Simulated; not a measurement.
# Tm in [Xe] 4f13 6s2: an all-electron calculation

What are the levels of neutral thulium, how large are its shells, and how does its energy divide?

Method: scalar-relativistic Kohn-Sham, LDA (Slater exchange, Perdew-Zunger correlation), spin-unpolarised, spherical densities, finite nucleus. Code: a radial shooting solver on a logarithmic mesh, Libxc functionals.

## 1. Starting point

```
element            : thulium (Z = 69)
charge             : 0
electrons          : 69
configuration      : [Xe] 4f13 6s2
nuclear rms radius : 5.2256 fm
```

Outer shells as boxes (Hund's rule):

Tm
```
[Xe] core
4f [↑↓][↑↓][↑↓][↑↓][↑↓][↑↓][↑ ]
6s [↑↓]
```

## 2. The calculation

Input:

```text
Z 69
configuration [Xe] 4f13 6s2
relativity scalar-relativistic
functional lda,pz
spin unpolarised
nucleus finite rms 5.2256 fm
c 137.035999084
```

**Question.** What will this run give?

The runs gave:

| quantity | value |
| --- | --- |
| total energy | -13557.5728 hartree |
| exchange-correlation share of it | 2.04 % |
| −T/E | 1.0864 |
| highest occupied level | 4f, -3.320 eV |
| most extended occupied level | 6s, <r> = 3.92 bohr |
| radius at density 0.001 e/bohr³ | 5.05 bohr |
| maxima of the radial density | 4 |
| ionisation energy, NIST | 6.184 (exp.) eV |

What this shows: The radial density shows 4 maxima for 6 occupied principal shells; where shells overlap, one shows as a shoulder or not at all. −T/E is 1.086: with relativity the kinetic term as defined here no longer equals −E. Minus the highest eigenvalue, 3.320 eV, is 54 % of the tabulated ionisation energy (6.184 eV); the potential of a semilocal functional falls off too fast, so its top eigenvalue is too shallow. Spin polarisation and multiplet splitting are left out. Spin-orbit splitting is averaged out at the scalar-relativistic level.

**Sources of the measured values.**

From NIST: ionisation energy of Tm 6.1844 eV.

Cost: the run behind this needed 0.2 s of wall time on one thread (processor not recorded).
